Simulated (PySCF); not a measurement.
# CBrF₃: core binding energies at several levels of theory, part 3 of 3

PySCF 2.14.0. Atoms count from 0. The steps go on from the part before.

**12. Core-electron binding energies: SCAN, X2C**

What the job is given:

```
{"job": {"kind": "xps", "basis": "cc-pCVTZ"}, "charge": 0, "multiplicity": 1}
F     -0.567389    -0.617447    -1.080824
C     -0.109179    -0.001796    -0.009636
F     -0.600859    -0.588925     1.062569
F     -0.509596     1.253096    -0.031945
Br     1.820592    -0.078899     0.021946
```

Level: delta-SCF UKS SCAN, cc-pCVTZ on the ionised atom, pcseg-1 elsewhere, spin-free X2C.

Log:

```text
ground state, core basis on atom 0 (F), 112 functions
  cycle   1  E = -2936.31457148  |g| = 8.88e-01
  cycle   2  E = -2935.99726338  |g| = 1.66e+00
  cycle   3  E = -2936.44897584  |g| = 4.97e-02
  cycle   4  E = -2936.44915094  |g| = 4.47e-02
  cycle   5  E = -2936.44961210  |g| = 9.97e-03
  cycle   6  E = -2936.44962598  |g| = 3.14e-03
  cycle   7  E = -2936.44962570  |g| = 1.75e-03
  cycle   8  E = -2936.44962673  |g| = 1.59e-04
  E(ground) = -2936.58704598 Eh
hole in F 1s of atom 0
  cycle   1  E = -2910.02644733  |g| = 2.57e+00
  cycle   2  E = -2909.54704769  |g| = 2.32e+00
  cycle   3  E = -2910.66089367  |g| = 7.15e-01
  cycle   4  E = -2910.80361018  |g| = 4.84e-01
  cycle   5  E = -2910.90087647  |g| = 5.09e-02
  cycle   6  E = -2910.90143311  |g| = 2.68e-02
  cycle   7  E = -2910.90171648  |g| = 9.49e-03
  cycle   8  E = -2910.90175618  |g| = 1.36e-03
  cycle   9  E = -2910.90175826  |g| = 2.60e-04
  E(ion) = -2911.04435399 Eh   <S^2> = 0.7570   hole on atom = 1.000   binding energy = 695.052 eV
ground state, core basis on atom 1 (C), 112 functions
  cycle   1  E = -2936.42772408  |g| = 1.01e-01
  cycle   2  E = -2936.42453083  |g| = 1.73e-01
  cycle   3  E = -2936.42928592  |g| = 6.38e-03
  cycle   4  E = -2936.42928808  |g| = 4.16e-03
  cycle   5  E = -2936.42929625  |g| = 5.69e-04
  cycle   6  E = -2936.42929304  |g| = 1.14e-04
  E(ground) = -2936.56351199 Eh
hole in C 1s of atom 1
  cycle   1  E = -2924.87272339  |g| = 1.50e+00
  cycle   2  E = -2919.59689426  |g| = 3.49e+00
  cycle   3  E = -2924.98666604  |g| = 8.53e-01
  cycle   4  E = -2925.28666703  |g| = 5.69e-01
  cycle   5  E = -2925.40294790  |g| = 1.41e-01
  cycle   6  E = -2925.41101816  |g| = 2.25e-02
  cycle   7  E = -2925.41114865  |g| = 1.18e-02
  cycle   8  E = -2925.41120468  |g| = 7.14e-03
  cycle   9  E = -2925.41122215  |g| = 2.29e-03
  cycle  10  E = -2925.41122321  |g| = 1.11e-03
  cycle  11  E = -2925.41122485  |g| = 2.27e-04
  E(ion) = -2925.54558678 Eh   <S^2> = 0.7763   hole on atom = 1.000   binding energy = 299.813 eV
```

It took 5.6 s on 1 thread of Intel Xeon Platinum 8259CL at 2.50GHz, shared host; peak memory 0.49 GiB.

The holes in one table. −ε is the ground-state orbital energy:

```csv
hole,stands for,environment,ΔSCF (eV),−ε (eV),⟨S²⟩,measured (eV)
F1s on F0,"F0, F2, F3",fluorine of a CF3 group,695.05,668.5,0.757,–
C1s on C1,C1,CF3 carbon,299.81,282.1,0.776,299.74
```

Measured: gas; Wang, Chong, Molecules 2025, 30, 2887 (The role of exchange energy in modeling core-electron binding energies of strongly polar bonds).

Each hole run stands for the others of its class of like atoms.

**13. Core-electron binding energies: SCAN, X2C**

Settings changed since step 12:

```diff
@@ -1,2 +1,2 @@
-{"job": {"kind": "xps", "basis": "cc-pCVTZ"}, "charge": 0, "multiplicity": 1}
+{"job": {"kind": "xps", "basis": "def2-TZVP"}, "charge": 0, "multiplicity": 1}
 F     -0.567389    -0.617447    -1.080824
```

Method: delta-SCF UKS SCAN, def2-TZVP on the ionised atom, pcseg-1 elsewhere, spin-free X2C.

Log:

```text
ground state, core basis on atom 0 (F), 100 functions
  cycle   1  E = -2936.31827869  |g| = 8.80e-01
  cycle   2  E = -2936.00315372  |g| = 1.64e+00
  cycle   3  E = -2936.45178517  |g| = 4.81e-02
  cycle   4  E = -2936.45194986  |g| = 4.37e-02
  cycle   5  E = -2936.45238898  |g| = 9.28e-03
  cycle   6  E = -2936.45240395  |g| = 2.86e-03
  cycle   7  E = -2936.45240045  |g| = 1.68e-03
  cycle   8  E = -2936.45240168  |g| = 1.57e-04
  E(ground) = -2936.58962064 Eh
hole in F 1s of atom 0
  cycle   1  E = -2910.02657756  |g| = 2.46e+00
  cycle   2  E = -2909.58543558  |g| = 2.08e+00
  cycle   3  E = -2910.61148042  |g| = 7.53e-01
  cycle   4  E = -2910.80408586  |g| = 4.36e-01
  cycle   5  E = -2910.88071261  |g| = 5.46e-02
  cycle   6  E = -2910.88139603  |g| = 2.76e-02
  cycle   7  E = -2910.88170659  |g| = 8.68e-03
  cycle   8  E = -2910.88174280  |g| = 1.33e-03
  cycle   9  E = -2910.88174271  |g| = 2.41e-04
  E(ion) = -2911.02470374 Eh   <S^2> = 0.7565   hole on atom = 1.000   binding energy = 695.657 eV
ground state, core basis on atom 1 (C), 100 functions
  cycle   1  E = -2936.42736404  |g| = 1.07e-01
  cycle   2  E = -2936.42391936  |g| = 1.81e-01
  cycle   3  E = -2936.42907978  |g| = 7.86e-03
  cycle   4  E = -2936.42909043  |g| = 3.73e-03
  cycle   5  E = -2936.42909439  |g| = 6.68e-04
  cycle   6  E = -2936.42909606  |g| = 1.24e-04
  E(ground) = -2936.56335062 Eh
hole in C 1s of atom 1
  cycle   1  E = -2924.87613952  |g| = 1.47e+00
  cycle   2  E = -2919.78237178  |g| = 3.28e+00
  cycle   3  E = -2924.94321381  |g| = 8.72e-01
  cycle   4  E = -2925.29521791  |g| = 5.40e-01
  cycle   5  E = -2925.39200514  |g| = 1.49e-01
  cycle   6  E = -2925.40090349  |g| = 2.11e-02
  cycle   7  E = -2925.40100451  |g| = 1.25e-02
  cycle   8  E = -2925.40107074  |g| = 7.32e-03
  cycle   9  E = -2925.40109227  |g| = 2.31e-03
  cycle  10  E = -2925.40109636  |g| = 9.36e-04
  cycle  11  E = -2925.40109641  |g| = 2.02e-04
  E(ion) = -2925.53527514 Eh   <S^2> = 0.7732   hole on atom = 1.000   binding energy = 300.089 eV
```

Run time: 5.2 s. Hardware: 1 thread of Intel Xeon Platinum 8259CL at 2.50GHz, shared host; peak memory 0.49 GiB.

The holes in one table. −ε is the ground-state orbital energy:

```csv
hole,stands for,environment,ΔSCF (eV),−ε (eV),⟨S²⟩,measured (eV)
F1s on F0,"F0, F2, F3",fluorine of a CF3 group,695.66,668.7,0.757,–
C1s on C1,C1,CF3 carbon,300.09,282.0,0.773,299.74
```

Measured: gas; Wang, Chong, Molecules 2025, 30, 2887 (The role of exchange energy in modeling core-electron binding energies of strongly polar bonds).

Each hole run stands for the others of its class of like atoms.

**14. Core holes by ΔSCF: SCAN, X2C**

Settings changed since step 13:

```diff
@@ -1,2 +1,2 @@
-{"job": {"kind": "xps", "basis": "def2-TZVP"}, "charge": 0, "multiplicity": 1}
+{"job": {"kind": "xps", "basis": "unc-def2-TZVP"}, "charge": 0, "multiplicity": 1}
 F     -0.567389    -0.617447    -1.080824
```

Method: delta-SCF UKS SCAN, unc-def2-TZVP on the ionised atom, pcseg-1 elsewhere, spin-free X2C.

Log:

```text
ground state, core basis on atom 0 (F), 115 functions
  cycle   1  E = -2936.32501538  |g| = 8.89e-01
  cycle   2  E = -2936.00764468  |g| = 1.66e+00
  cycle   3  E = -2936.45936711  |g| = 4.96e-02
  cycle   4  E = -2936.45952036  |g| = 4.55e-02
  cycle   5  E = -2936.45998614  |g| = 9.90e-03
  cycle   6  E = -2936.46000051  |g| = 3.15e-03
  cycle   7  E = -2936.45999990  |g| = 1.78e-03
  cycle   8  E = -2936.45999840  |g| = 1.60e-04
  E(ground) = -2936.59722842 Eh
hole in F 1s of atom 0
  cycle   1  E = -2910.03306218  |g| = 2.58e+00
  cycle   2  E = -2909.55726824  |g| = 2.34e+00
  cycle   3  E = -2910.67625882  |g| = 7.12e-01
  cycle   4  E = -2910.81335351  |g| = 4.91e-01
  cycle   5  E = -2910.91351574  |g| = 4.77e-02
  cycle   6  E = -2910.91398067  |g| = 2.75e-02
  cycle   7  E = -2910.91427757  |g| = 9.68e-03
  cycle   8  E = -2910.91432065  |g| = 1.42e-03
  cycle   9  E = -2910.91432130  |g| = 2.83e-04
  E(ion) = -2911.05746004 Eh   <S^2> = 0.7571   hole on atom = 1.000   binding energy = 694.972 eV
ground state, core basis on atom 1 (C), 115 functions
  cycle   1  E = -2936.43091306  |g| = 1.56e-01
  cycle   2  E = -2936.42726419  |g| = 1.86e-01
  cycle   3  E = -2936.43237770  |g| = 4.62e-02
  cycle   4  E = -2936.43270388  |g| = 8.82e-03
  cycle   5  E = -2936.43272617  |g| = 1.14e-03
  cycle   6  E = -2936.43272259  |g| = 1.76e-04
  E(ground) = -2936.56674405 Eh
hole in C 1s of atom 1
  cycle   1  E = -2924.87442972  |g| = 1.50e+00
  cycle   2  E = -2919.54787056  |g| = 3.51e+00
  cycle   3  E = -2924.98941799  |g| = 8.60e-01
  cycle   4  E = -2925.29120803  |g| = 5.70e-01
  cycle   5  E = -2925.40751078  |g| = 1.41e-01
  cycle   6  E = -2925.41540177  |g| = 2.31e-02
  cycle   7  E = -2925.41554169  |g| = 1.13e-02
  cycle   8  E = -2925.41558845  |g| = 6.92e-03
  cycle   9  E = -2925.41560637  |g| = 2.21e-03
  cycle  10  E = -2925.41560647  |g| = 1.03e-03
  cycle  11  E = -2925.41561030  |g| = 2.39e-04
  E(ion) = -2925.54960607 Eh   <S^2> = 0.7754   hole on atom = 1.000   binding energy = 299.792 eV
```

It took 5.8 s on 1 thread of Intel Xeon Platinum 8259CL at 2.50GHz, shared host; peak memory 0.49 GiB.

Binding energies by hole, beside the orbital energy of the ground state; the difference holds orbital relaxation and, for a density functional, its self-interaction error:

```csv
hole,stands for,environment,ΔSCF (eV),−ε (eV),⟨S²⟩,measured (eV)
F1s on F0,"F0, F2, F3",fluorine of a CF3 group,694.97,668.7,0.757,–
C1s on C1,C1,CF3 carbon,299.79,282.1,0.775,299.74
```

Measured: gas; Wang, Chong, Molecules 2025, 30, 2887 (The role of exchange energy in modeling core-electron binding energies of strongly polar bonds).

Each hole run stands for the others of its class of like atoms.

**15. Core-electron binding energies: SCAN, non-relativistic**

Settings changed since step 14:

```diff
@@ -1,2 +1,2 @@
-{"job": {"kind": "xps", "basis": "unc-def2-TZVP"}, "charge": 0, "multiplicity": 1}
+{"job": {"kind": "xps", "x2c": false}, "charge": 0, "multiplicity": 1}
 F     -0.567389    -0.617447    -1.080824
```

Level: delta-SCF UKS SCAN, pcX-2 on the ionised atom, pcseg-1 elsewhere, non-relativistic.

Log:

```text
ground state, core basis on atom 0 (F), 114 functions
  cycle   1  E = -2911.26235064  |g| = 8.71e-01
  cycle   2  E = -2910.96583480  |g| = 1.62e+00
  cycle   3  E = -2911.38920119  |g| = 4.38e-02
  cycle   4  E = -2911.38923542  |g| = 4.45e-02
  cycle   5  E = -2911.38969537  |g| = 7.88e-03
  cycle   6  E = -2911.38969885  |g| = 2.89e-03
  cycle   7  E = -2911.38970636  |g| = 1.62e-03
  cycle   8  E = -2911.38970547  |g| = 1.31e-04
  E(ground) = -2911.52557680 Eh
hole in F 1s of atom 0
  cycle   1  E = -2884.98913137  |g| = 2.57e+00
  cycle   2  E = -2884.51662064  |g| = 2.34e+00
  cycle   3  E = -2885.63440687  |g| = 7.08e-01
  cycle   4  E = -2885.76905686  |g| = 4.88e-01
  cycle   5  E = -2885.86786051  |g| = 4.77e-02
  cycle   6  E = -2885.86833355  |g| = 2.72e-02
  cycle   7  E = -2885.86861707  |g| = 9.78e-03
  cycle   8  E = -2885.86866328  |g| = 1.47e-03
  cycle   9  E = -2885.86866221  |g| = 2.74e-04
  E(ion) = -2886.01025617 Eh   <S^2> = 0.7570   hole on atom = 1.000   binding energy = 694.307 eV
ground state, core basis on atom 1 (C), 114 functions
  cycle   1  E = -2911.36503161  |g| = 1.10e-01
  cycle   2  E = -2911.36173385  |g| = 1.77e-01
  cycle   3  E = -2911.36664170  |g| = 1.09e-02
  cycle   4  E = -2911.36665481  |g| = 6.57e-03
  cycle   5  E = -2911.36666433  |g| = 8.21e-04
  cycle   6  E = -2911.36666334  |g| = 1.34e-04
  E(ground) = -2911.49906181 Eh
hole in C 1s of atom 1
  cycle   1  E = -2899.81174080  |g| = 1.50e+00
  cycle   2  E = -2894.47024110  |g| = 3.51e+00
  cycle   3  E = -2899.93254888  |g| = 8.54e-01
  cycle   4  E = -2900.23005344  |g| = 5.66e-01
  cycle   5  E = -2900.34401638  |g| = 1.39e-01
  cycle   6  E = -2900.35163825  |g| = 2.32e-02
  cycle   7  E = -2900.35177575  |g| = 1.11e-02
  cycle   8  E = -2900.35182311  |g| = 7.06e-03
  cycle   9  E = -2900.35184176  |g| = 2.12e-03
  cycle  10  E = -2900.35184390  |g| = 1.02e-03
  cycle  11  E = -2900.35184462  |g| = 2.21e-04
  E(ion) = -2900.48459731 Eh   <S^2> = 0.7751   hole on atom = 1.000   binding energy = 299.719 eV
```

Wall time 5.4 s (1 thread of Intel Xeon Platinum 8259CL at 2.50GHz, shared host); peak memory 0.49 GiB.

The holes in one table. −ε is the ground-state orbital energy:

```csv
hole,stands for,environment,ΔSCF (eV),−ε (eV),⟨S²⟩,measured (eV)
F1s on F0,"F0, F2, F3",fluorine of a CF3 group,694.31,668.1,0.757,–
C1s on C1,C1,CF3 carbon,299.72,282.1,0.775,299.74
```

Measured: gas; Wang, Chong, Molecules 2025, 30, 2887 (The role of exchange energy in modeling core-electron binding energies of strongly polar bonds).

Each hole run stands for the others of its class of like atoms.

**16. Summary of results**

The summary covers parts 1 to 3.

| quantity | value |
| --- | --- |
| point group | C3v |
| rotational constants (main isotopes) | 5.78, 2.10, 2.10 GHz |
| F1s binding energies, SCAN/pcX-2 | F0 694.94 eV |
| C1s binding energies, SCAN/pcX-2 | C1 299.80 eV |
| F1s binding energies, r2SCAN/pcX-2 | F0 694.84 eV |
| C1s binding energies, r2SCAN/pcX-2 | C1 299.69 eV |
| F1s binding energies, B3LYP/pcX-2 | F0 694.59 eV |
| C1s binding energies, B3LYP/pcX-2 | C1 299.81 eV |
| F1s binding energies, PBE0/pcX-2 | F0 694.05 eV |
| C1s binding energies, PBE0/pcX-2 | C1 299.31 eV |
| F1s binding energies, PBE/pcX-2 | F0 693.63 eV |
| C1s binding energies, PBE/pcX-2 | C1 298.45 eV |
| F1s binding energies, TPSS/pcX-2 | F0 694.66 eV |
| C1s binding energies, TPSS/pcX-2 | C1 299.30 eV |
| F1s binding energies, HF/pcX-2 | F0 694.37 eV |
| C1s binding energies, HF/pcX-2 | C1 300.44 eV |
| F1s binding energies, CAM-B3LYP/pcX-2 | F0 694.79 eV |
| C1s binding energies, CAM-B3LYP/pcX-2 | C1 299.88 eV |
| F1s binding energies, SCAN/pcX-1 | F0 695.14 eV |
| C1s binding energies, SCAN/pcX-1 | C1 299.82 eV |
| F1s binding energies, SCAN/cc-pCVTZ | F0 695.05 eV |
| C1s binding energies, SCAN/cc-pCVTZ | C1 299.81 eV |
| F1s binding energies, SCAN/def2-TZVP | F0 695.66 eV |
| C1s binding energies, SCAN/def2-TZVP | C1 300.09 eV |
| F1s binding energies, SCAN/unc-def2-TZVP | F0 694.97 eV |
| C1s binding energies, SCAN/unc-def2-TZVP | C1 299.79 eV |
| F1s binding energies, SCAN/pcX-2, non-relativistic | F0 694.31 eV |
| C1s binding energies, SCAN/pcX-2, non-relativistic | C1 299.72 eV |

What this shows: Single values in the summary come from the first run of each kind that ended normally (SCAN/pcX-2), which need not be the best level. The optimisation took 3 steps and gained 0.012 eV; among the close pairs (by a distance rule), C1–Br4 changed most, from 1.942 to 1.932 Å. At SCAN/pcX-2 the measured binding energy compared here is missed by +0.06 eV. At PBE0/pcX-2 the measured binding energy compared here is missed by -0.43 eV. At CAM-B3LYP/pcX-2 the measured binding energy compared here is missed by +0.14 eV. At SCAN/unc-def2-TZVP the measured binding energy compared here is missed by +0.05 eV.
